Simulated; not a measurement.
# C2H5CdCl: a spread of methods and bases

How do the results and run time of C2H5CdCl respond when the settings are drawn wide?

Program: an electronic-structure code, Gaussian basis. Level of theory: the settings change from run to run. These are calculated values, not measurements.

## Step 1: The relaxed structure

The geometry comes from an earlier relaxation with PBE0-D4 in a triple-zeta def2 set; it is a stationary point, not always the lowest conformer. Cd takes a core potential in def2 sets; no spin-orbit term is included.

SMILES `C[CH2][Cd][Cl]`, 9 atoms, charge 0, spin multiplicity 1.

Atoms are counted from 1 here; the program's logs count them from 0.

Bond lengths: C1–C2 1.522 Å, C1–H5 1.092 Å, C1–H6 1.096 Å, C1–H7 1.092 Å, C2–Cd3 2.112 Å, C2–H8 1.093 Å, C2–H9 1.093 Å, Cd3–Cl4 2.298 Å. Angles: C2–C1–H5 112.2°, C2–C1–H6 110.9°, C2–C1–H7 112.2°, H5–C1–H6 107.0°, H5–C1–H7 107.3°, H6–C1–H7 107.0°, C1–C2–Cd3 114.8°, C1–C2–H8 111.1°, C1–C2–H9 111.1°, Cd3–C2–H8 106.3°, Cd3–C2–H9 106.3°, H8–C2–H9 106.8°, C2–Cd3–Cl4 179.9°.

## Step 2: PBEsol/x2c-TZVPPall

Options: D3(BJ) with three-body dispersion.

in.yaml reads:

```yaml
crystal:
  periodic: [false, false, false]
  atoms:
    - {symbol: C, position_ang: [-0.677986, 0.960896, 0.314563]}
    - {symbol: C, position_ang: [0.335920, -0.142436, 0.583068]}
    - {symbol: Cd, position_ang: [0.761317, -1.377831, -1.075945]}
    - {symbol: Cl, position_ang: [1.224928, -2.723487, -2.879832]}
    - {symbol: H, position_ang: [-1.646972, 0.563754, 0.003813]}
    - {symbol: H, position_ang: [-0.850473, 1.559783, 1.215657]}
    - {symbol: H, position_ang: [-0.343392, 1.647102, -0.466710]}
    - {symbol: H, position_ang: [1.292443, 0.272996, 0.908928]}
    - {symbol: H, position_ang: [-0.007386, -0.806978, 1.379458]}
basis:
  gaussian: {orbitals: x2c-TZVPPall}
hamiltonian: {xc: {name: PBEsol}, dispersion: d3bjatm}
```

Run with:

```console
dft run in.yaml --threads 4 --pin off --events-out ev --progress --plain --max-ram 10444MiB
```

The program printed:

```text
Functional definition: PBEsol
  name "PBEsol"
  cite "Perdew et al., Phys. Rev. Lett. 100, 136406 (2008) doi:10.1103/PhysRevLett.100.136406"
  cite "Perdew, Burke & Ernzerhof, Phys. Rev. Lett. 77, 3865 (1996) doi:10.1103/PhysRevLett.77.3865"
  parent pbesol
  exchange = pbesol_x
  correlation = pbesol_c
1555 factors; their error is unknown
mean field evaluation 1: about -166805.1268 eV, gradient 8.2e1 eV
mean field evaluation 2: about -166710.4334 eV, gradient 1.8e2 eV
mean field evaluation 4: about -166820.0036 eV, gradient 2.4e1 eV
mean field evaluation 8: about -166821.2754 eV, gradient 1.8e-1 eV
mean field evaluation 16: about -166821.2550 eV, gradient 3.7e-4 eV
mean field -166821.25504016 eV, -6130.5680472180 hartree, gradient 4.6e-5 eV, S^2 0.000000; 0 other end points of the search recorded, 0 dependent functions left out
reference -166821.25508562 eV, -6130.5680488885 hartree; 41, 41 occupied and 212, 212 virtual orbitals, 1555 factors
Total energy: -166821.33166370 eV, -6130.5708630810 hartree
Relativity: scalar
```

Run time: 3 s. Hardware: 4 threads of Arm Neoverse V1, shared host.

## Step 3: B3LYP/def2-TZVP

Options: a grid of angular degree 11.

in.yaml, as its differences from that of step 2:

```diff
@@ -13,3 +13,4 @@
 basis:
-  gaussian: {orbitals: x2c-TZVPPall}
-hamiltonian: {xc: {name: PBEsol}, dispersion: d3bjatm}
+  gaussian: {orbitals: def2-TZVP, final_grid: {core_spheres: 5, valence_spheres: 4, degree: 11}}
+hamiltonian: {xc: {name: B3LYP}}
+output: {forces: true}
```

Launched as before.

The program printed, cut to the lines that bear on the results:

```text
Functional definition: B3LYP
  name "B3LYP"
  cite "Stephens, Devlin, Chabalowski & Frisch, J. Phys. Chem. 98, 11623 (1994) doi:10.1021/j100096a001"
  cite "Becke, Phys. Rev. A 38, 3098 (1988) doi:10.1103/PhysRevA.38.3098"
  cite "Lee, Yang & Parr, Phys. Rev. B 37, 785 (1988) doi:10.1103/PhysRevB.37.785"
  cite "Vosko, Wilk & Nusair, Can. J. Phys. 58, 1200 (1980) doi:10.1139/p80-159"
[...]
1241 factors; their error is unknown
[...]
mean field -19248.04817562 eV, -707.3527236585 hartree, gradient 5.4e-5 eV, S^2 0.000000; 0 other end points of the search recorded, 0 dependent functions left out
[...]
reference -19248.04835594 eV, -707.3527302849 hartree; 27, 27 occupied and 142, 142 virtual orbitals, 1241 factors
Total energy: -19248.04835594 eV, -707.3527302849 hartree
Atom 0 at    -0.677986     0.960896     0.314563 Å, force    -0.056560     0.086524     0.035047 eV/Å
Atom 1 at     0.335920    -0.142436     0.583068 Å, force    -0.013712     0.082951     0.153991 eV/Å
Atom 2 at     0.761317    -1.377831    -1.075945 Å, force    -0.003136     0.062149     0.135685 eV/Å
Atom 3 at     1.224928    -2.723487    -2.879832 Å, force     0.091740    -0.226317    -0.267985 eV/Å
Atom 4 at    -1.646972     0.563754     0.003813 Å, force    -0.007922     0.034216     0.021914 eV/Å
Atom 5 at    -0.850473     1.559783     1.215657 Å, force     0.021229    -0.040141    -0.032212 eV/Å
Atom 6 at    -0.343392     1.647102    -0.466710 Å, force    -0.022409     0.021127     0.025817 eV/Å
Atom 7 at     1.292443     0.272996     0.908928 Å, force    -0.006176    -0.011840    -0.035526 eV/Å
Atom 8 at    -0.007386    -0.806978     1.379458 Å, force    -0.003056    -0.008670    -0.036731 eV/Å
Dipole moment:    -0.151672     0.429378     0.565283 e Å
```

It took 1.9 s on 4 threads of Arm Neoverse V1, shared host.

Largest force 0.363 eV/Å, dipole 3.49 D.

## Step 4: PBEsol/STO-3G

Set apart from the defaults: high accuracy, the search for lower states set to light.

in.yaml, as its differences from that of step 3:

```diff
@@ -13,4 +13,5 @@
 basis:
-  gaussian: {orbitals: def2-TZVP, final_grid: {core_spheres: 5, valence_spheres: 4, degree: 11}}
-hamiltonian: {xc: {name: B3LYP}}
-output: {forces: true}
+  gaussian: {orbitals: STO-3G}
+hamiltonian: {xc: {name: PBEsol}}
+accuracy: high
+scf: {lower_state_search: light}
```

Launched as before.

The program printed:

```text
Functional definition: PBEsol
  name "PBEsol"
  cite "Perdew et al., Phys. Rev. Lett. 100, 136406 (2008) doi:10.1103/PhysRevLett.100.136406"
  cite "Perdew, Burke & Ernzerhof, Phys. Rev. Lett. 77, 3865 (1996) doi:10.1103/PhysRevLett.77.3865"
  parent pbesol
  exchange = pbesol_x
  correlation = pbesol_c
999 factors; integrals over basis functions are off by at most 3.5e-8 eV
mean field evaluation 1: about -161701.3233 eV, gradient 4.0e1 eV
mean field evaluation 2: about -161694.5001 eV, gradient 5.8e1 eV
mean field evaluation 4: about -161707.9769 eV, gradient 3.4e0 eV
mean field evaluation 8: about -161707.9285 eV, gradient 1.3e-1 eV
mean field evaluation 16: about -161707.9286 eV, gradient 3.0e-6 eV
mean field -161707.92858222 eV, -5942.6567658259 hartree, gradient 1.6e-8 eV, S^2 0.000000; 0 other end points of the search recorded, 0 dependent functions left out
reference -161707.92858475 eV, -5942.6567659190 hartree; 41, 41 occupied and 10, 10 virtual orbitals, 999 factors
Total energy: -161707.92858475 eV, -5942.6567659190 hartree
```

It took 1.8 s on 4 threads of Arm Neoverse V1, shared host.

## Step 5: B97M-V/def2-TZVPD

Set apart from the defaults: the search for lower states set to off.

in.yaml, as its differences from that of step 4:

```diff
@@ -13,5 +13,5 @@
 basis:
-  gaussian: {orbitals: STO-3G}
-hamiltonian: {xc: {name: PBEsol}}
-accuracy: high
-scf: {lower_state_search: light}
+  gaussian: {orbitals: def2-TZVPD}
+hamiltonian: {xc: {name: B97M-V}}
+scf: {lower_state_search: off}
+output: {forces: true}
```

The command is unchanged.

The program printed, cut to the lines that bear on the results:

```text
Functional definition: B97M-V
  name "B97M-V"
  cite "Mardirossian & Head-Gordon, J. Chem. Phys. 142, 074111 (2015) doi:10.1063/1.4907719"
  cite "Becke, J. Chem. Phys. 107, 8554 (1997) doi:10.1063/1.475007"
  cite "Vydrov & Van Voorhis, J. Chem. Phys. 133, 244103 (2010) doi:10.1063/1.3521275"
  # Of w^i u^j: cxij and so on, Table III.
[...]
  gx(w, u) = cx00 + cx01*u + cx02*u^2 + (cx10 + cx11*u)*w
  gss(w, u) = css00 + css02*u^2 + css10*w + (css32*w^3 + css42*w^4)*u^2
  gos(w, u) = cos00 + cos01*u + cos03*u^3 + cos10*w + cos32*w^3*u^2
[...]
      + integral(e_c_pw_mod_opposite_spin*gos(b97_w_opposite, b97_u_opposite)) + vv10(b, c)
[...]
1252 factors; their error is unknown
[...]
mean field -19242.51472293 eV, -707.1493730227 hartree, gradient 4.3e-6 eV, S^2 0.000000; 0 other end points of the search recorded, 0 dependent functions left out
[...]
Atom 0 at    -0.677986     0.960896     0.314563 Å, force    -0.036846     0.037443    -0.015337 eV/Å
Atom 1 at     0.335920    -0.142436     0.583068 Å, force    -0.024661     0.129993     0.229759 eV/Å
Atom 2 at     0.761317    -1.377831    -1.075945 Å, force    -0.002496     0.004762     0.004010 eV/Å
Atom 3 at     1.224928    -2.723487    -2.879832 Å, force     0.034453    -0.100216    -0.135108 eV/Å
Atom 4 at    -1.646972     0.563754     0.003813 Å, force     0.149731     0.072316     0.048638 eV/Å
Atom 5 at    -0.850473     1.559783     1.215657 Å, force     0.014491    -0.076241    -0.136148 eV/Å
Atom 6 at    -0.343392     1.647102    -0.466710 Å, force    -0.061458    -0.103465     0.124648 eV/Å
Atom 7 at     1.292443     0.272996     0.908928 Å, force    -0.125217    -0.056011    -0.028168 eV/Å
Atom 8 at    -0.007386    -0.806978     1.379458 Å, force     0.052004     0.091419    -0.092295 eV/Å
Dipole moment:    -0.155258     0.437913     0.574945 e Å
Checks for a lower state left out: stability, starts, cluster_reference, orbital_swaps, neighbouring_geometries, increment
```

It took 7.5 s on 4 threads of Arm Neoverse V1, shared host.

Largest force 0.265 eV/Å, dipole 3.55 D.

## Step 6: B2PLYP/def2-mTZVP

Set apart from the defaults: a grid of angular degree 23.

in.yaml, as its differences from that of step 5:

```diff
@@ -13,5 +13,4 @@
 basis:
-  gaussian: {orbitals: def2-TZVPD}
-hamiltonian: {xc: {name: B97M-V}}
-scf: {lower_state_search: off}
+  gaussian: {orbitals: def2-mTZVP, final_grid: {core_spheres: 8, valence_spheres: 7, degree: 23}}
+hamiltonian: {xc: {name: B2PLYP}}
 output: {forces: true}
```

Same command.

The program printed, cut to the lines that bear on the results:

```text
Functional definition: B2PLYP
  name "B2PLYP"
  cite "Grimme, J. Chem. Phys. 124, 034108 (2006) doi:10.1063/1.2148954"
  cite "Becke, Phys. Rev. A 38, 3098 (1988) doi:10.1103/PhysRevA.38.3098"
  cite "Lee, Yang & Parr, Phys. Rev. B 37, 785 (1988) doi:10.1103/PhysRevB.37.785"
[...]
1098 factors; integrals over basis functions are off by at most 1.0e-3 eV
[...]
mean field -19226.67655117 eV, -706.5673309461 hartree, gradient 5.3e-6 eV, S^2 0.000000; 0 other end points of the search recorded, 0 dependent functions left out
7 core orbitals not correlated: weight in the atoms' cores, before any rotation towards them, 1.000 or more for the frozen orbitals, at most 0.000 for the correlated occupied ones
reference -19226.67670880 eV, -706.5673367390 hartree; 20, 20 occupied and 81, 81 virtual orbitals, 1098 factors
second order -20.96002168 eV of doubles, -0.00000000 eV of singles
[...]
Total energy: -19232.33591466 eV, -706.7753087182 hartree
Atom 0 at    -0.677986     0.960896     0.314563 Å, force    -0.170209     0.201693    -0.006705 eV/Å
Atom 1 at     0.335920    -0.142436     0.583068 Å, force     0.106333    -0.003173     0.286246 eV/Å
Atom 2 at     0.761317    -1.377831    -1.075945 Å, force    -0.023387     0.071555     0.099112 eV/Å
Atom 3 at     1.224928    -2.723487    -2.879832 Å, force     0.094781    -0.272069    -0.362472 eV/Å
Atom 4 at    -1.646972     0.563754     0.003813 Å, force     0.069647     0.030074     0.025124 eV/Å
Atom 5 at    -0.850473     1.559783     1.215657 Å, force     0.010325    -0.042990    -0.071223 eV/Å
Atom 6 at    -0.343392     1.647102    -0.466710 Å, force    -0.024341    -0.048343     0.058773 eV/Å
Atom 7 at     1.292443     0.272996     0.908928 Å, force    -0.083633    -0.011741     0.004388 eV/Å
Atom 8 at    -0.007386    -0.806978     1.379458 Å, force     0.020484     0.074995    -0.033243 eV/Å
Dipole moment:    -0.149745     0.428039     0.567482 e Å
```

It took 2.9 s on 4 threads of Arm Neoverse V1, shared host.

Largest force 0.463 eV/Å, dipole 3.49 D.

## Step 7: B97/def2-TZVPD

Set apart from the defaults: charge +1, multiplicity 2, atoms shaken by 0.08 Å, a point charge of 2.00 e beside it, high accuracy.

in.yaml reads:

```yaml
crystal:
  periodic: [false, false, false]
  atoms:
    - {symbol: C, position_ang: [-0.562815, 0.986784, 0.270583]}
    - {symbol: C, position_ang: [0.353329, -0.241881, 0.559816]}
    - {symbol: Cd, position_ang: [0.705866, -1.298552, -1.146883]}
    - {symbol: Cl, position_ang: [1.283442, -2.819410, -2.930890]}
    - {symbol: H, position_ang: [-1.714960, 0.541402, 0.035166]}
    - {symbol: H, position_ang: [-0.831052, 1.775448, 1.259566]}
    - {symbol: H, position_ang: [-0.337194, 1.546475, -0.503195]}
    - {symbol: H, position_ang: [1.198270, 0.238702, 0.978659]}
    - {symbol: H, position_ang: [-0.041933, -0.767882, 1.308246]}
basis:
  gaussian: {orbitals: def2-TZVPD, point_charges: [{charge: 2.00, position_ang: [4.811, -0.682, 0.595]}]}
total_charge: 1
magnetization: {spin_polarized: true, initial_magnetization: 1}
hamiltonian: {xc: {name: B97}}
accuracy: high
```

Launched as before.

The program printed, cut to the lines that bear on the results:

```text
Functional definition: B97
  name "B97"
  cite "Becke, J. Chem. Phys. 107, 8554 (1997) doi:10.1063/1.475007"
[...]
      + integral(e_c_pw_opposite_spin*poly(b97_u_opposite, cos0, cos1, cos2))
3426 factors; integrals over basis functions are off by at most 1.7e-8 eV
[...]
mean field -19227.24991529 eV, -706.5884016890 hartree, gradient 6.2e-8 eV, S^2 0.760845; 8 other end points of the search recorded, 0 dependent functions left out
reference -19227.24991933 eV, -706.5884018373 hartree; 27, 26 occupied and 178, 179 virtual orbitals, 3426 factors
Total energy: -19227.24991933 eV, -706.5884018373 hartree
```

Wall time 3.1 min (4 threads of Arm Neoverse V1, shared host); peak memory 2 GiB.

⟨S²⟩ 0.761.

## Step 8: r2SCAN/def2-mTZVP

Options: D4 dispersion, the search for lower states set to off.

in.yaml reads:

```yaml
crystal:
  periodic: [false, false, false]
  atoms:
    - {symbol: C, position_ang: [-0.677986, 0.960896, 0.314563]}
    - {symbol: C, position_ang: [0.335920, -0.142436, 0.583068]}
    - {symbol: Cd, position_ang: [0.761317, -1.377831, -1.075945]}
    - {symbol: Cl, position_ang: [1.224928, -2.723487, -2.879832]}
    - {symbol: H, position_ang: [-1.646972, 0.563754, 0.003813]}
    - {symbol: H, position_ang: [-0.850473, 1.559783, 1.215657]}
    - {symbol: H, position_ang: [-0.343392, 1.647102, -0.466710]}
    - {symbol: H, position_ang: [1.292443, 0.272996, 0.908928]}
    - {symbol: H, position_ang: [-0.007386, -0.806978, 1.379458]}
basis:
  gaussian: {orbitals: def2-mTZVP}
hamiltonian: {xc: {name: r2SCAN}, dispersion: d4}
scf: {lower_state_search: off}
```

Launched as before.

The program printed, cut to the lines that bear on the results:

```text
Functional definition: r2SCAN
  name "r2SCAN"
  cite "Furness, Kaplan, Ning, Perdew & Sun, J. Phys. Chem. Lett. 11, 8208 (2020) doi:10.1021/acs.jpclett.0c02405"
  cite "Furness, Kaplan, Ning, Perdew & Sun, J. Phys. Chem. Lett. 11, 9248 (2020) doi:10.1021/acs.jpclett.0c03077"
  parent r2scan
[...]
1186 factors; their error is unknown
[...]
mean field -19244.79866646 eV, -707.2333063992 hartree, gradient 2.1e-6 eV, S^2 0.000000; 0 other end points of the search recorded, 0 dependent functions left out
reference -19244.79867996 eV, -707.2333068955 hartree; 27, 27 occupied and 81, 81 virtual orbitals, 1186 factors
Total energy: -19244.83983876 eV, -707.2348194534 hartree
Checks for a lower state left out: stability, starts, cluster_reference, orbital_swaps, neighbouring_geometries, increment
```

It took 1.7 s on 4 threads of Arm Neoverse V1, shared host.

## Step 9: B2PLYP/def2-mTZVPP

Set apart from the defaults: charge -1, multiplicity 2, relativity set to scalar.

in.yaml, as its differences from that of step 8:

```diff
@@ -13,4 +13,6 @@
 basis:
-  gaussian: {orbitals: def2-mTZVP}
-hamiltonian: {xc: {name: r2SCAN}, dispersion: d4}
-scf: {lower_state_search: off}
+  gaussian: {orbitals: def2-mTZVPP}
+total_charge: -1
+magnetization: {spin_polarized: true, initial_magnetization: 1}
+hamiltonian: {xc: {name: B2PLYP}, pseudopotentials: {relativity: scalar}}
+output: {forces: true}
```

The command is unchanged.

The program printed, cut to the lines that bear on the results:

```text
Functional definition: B2PLYP
  name "B2PLYP"
  cite "Grimme, J. Chem. Phys. 124, 034108 (2006) doi:10.1063/1.2148954"
  cite "Becke, Phys. Rev. A 38, 3098 (1988) doi:10.1103/PhysRevA.38.3098"
  cite "Lee, Yang & Parr, Phys. Rev. B 37, 785 (1988) doi:10.1103/PhysRevB.37.785"
[...]
1216 factors; integrals over basis functions are off by at most 1.1e-3 eV
[...]
mean field -19260.64184686 eV, -707.8155325401 hartree, gradient 3.2e-6 eV, S^2 0.755282; 4 other end points of the search recorded, 0 dependent functions left out
7 core orbitals not correlated: weight in the atoms' cores, before any rotation towards them, 1.000 or more for the frozen orbitals, at most 0.000 for the correlated occupied ones
reference -19260.64201666 eV, -707.8155387801 hartree; 21, 20 occupied and 95, 96 virtual orbitals, 1216 factors
second order -23.17498333 eV of doubles, -0.00000000 eV of singles
[...]
Total energy: -19266.89926216 eV, -708.0454883110 hartree
Relativity: scalar
Atom 0 at    -0.677986     0.960896     0.314563 Å, force    -0.059047     0.236860     0.381430 eV/Å
Atom 1 at     0.335920    -0.142436     0.583068 Å, force    -0.175948     0.792952     1.334683 eV/Å
Atom 2 at     0.761317    -1.377831    -1.075945 Å, force    -0.236791     0.449527     0.369428 eV/Å
Atom 3 at     1.224928    -2.723487    -2.879832 Å, force     0.596930    -1.627765    -2.080801 eV/Å
Atom 4 at    -1.646972     0.563754     0.003813 Å, force    -0.006750    -0.060023    -0.068688 eV/Å
Atom 5 at    -0.850473     1.559783     1.215657 Å, force    -0.141098     0.150529    -0.045182 eV/Å
Atom 6 at    -0.343392     1.647102    -0.466710 Å, force     0.028073    -0.031206    -0.081299 eV/Å
Atom 7 at     1.292443     0.272996     0.908928 Å, force     0.074238     0.108241     0.067188 eV/Å
Atom 8 at    -0.007386    -0.806978     1.379458 Å, force    -0.079606    -0.019115     0.123241 eV/Å
Dipole moment:    -0.130117     0.346998     0.437675 e Å
```

Run time: 22 s. Hardware: 4 threads of Arm Neoverse V1, shared host; peak memory 0.55 GiB.

Largest force 2.708 eV/Å, ⟨S²⟩ 0.755.

## Step 10: All runs side by side

```csv
level,charge,multiplicity,geometry,functions,energy (eV),time
PBEsol/x2c-TZVPPall,0,1,relaxed,253,-166821.332,3 s
B3LYP/def2-TZVP,0,1,relaxed,169,-19248.048,1.9 s
PBEsol/STO-3G,0,1,relaxed,51,-161707.929,1.8 s
B97M-V/def2-TZVPD,0,1,relaxed,205,-19242.515,7.5 s
B2PLYP/def2-mTZVP,0,1,relaxed,108,-19232.336,2.9 s
B97/def2-TZVPD,1,2,"shaken, point charge",205,-19227.250,3.1 min
r2SCAN/def2-mTZVP,0,1,relaxed,108,-19244.840,1.7 s
B2PLYP/def2-mTZVPP,-1,2,relaxed,123,-19266.899,22 s
```

## Step 11: Results

| quantity | value |
| --- | --- |
| runs | 8 |
| quickest | r2SCAN/def2-mTZVP, 1.7 s |
| slowest | B97/def2-TZVPD, 3.1 min |
| spread of total energies, same state and geometry | 147589.0 eV |
| dipole, same state and geometry | 3.49 to 3.55 D |

What this shows: Run time spans a factor of 110, from r2SCAN/def2-mTZVP to B97/def2-TZVPD. The jobs differ in tasks and options as well as level. The totals spread over 147589 eV; they can't be compared across methods or bases. Some of these runs are scalar-relativistic and others not, which shifts the totals of all-electron atoms past neon by eV; core potentials, where a basis has them, take the core out of the total altogether. At the PBE0-D4/def2-TZVP geometry and in the same state, runs without warnings or point charges leave forces up to 0.46 eV/Å (B2PLYP/def2-mTZVP). At that geometry and state the dipole changes by 2 % between the lowest and highest value.
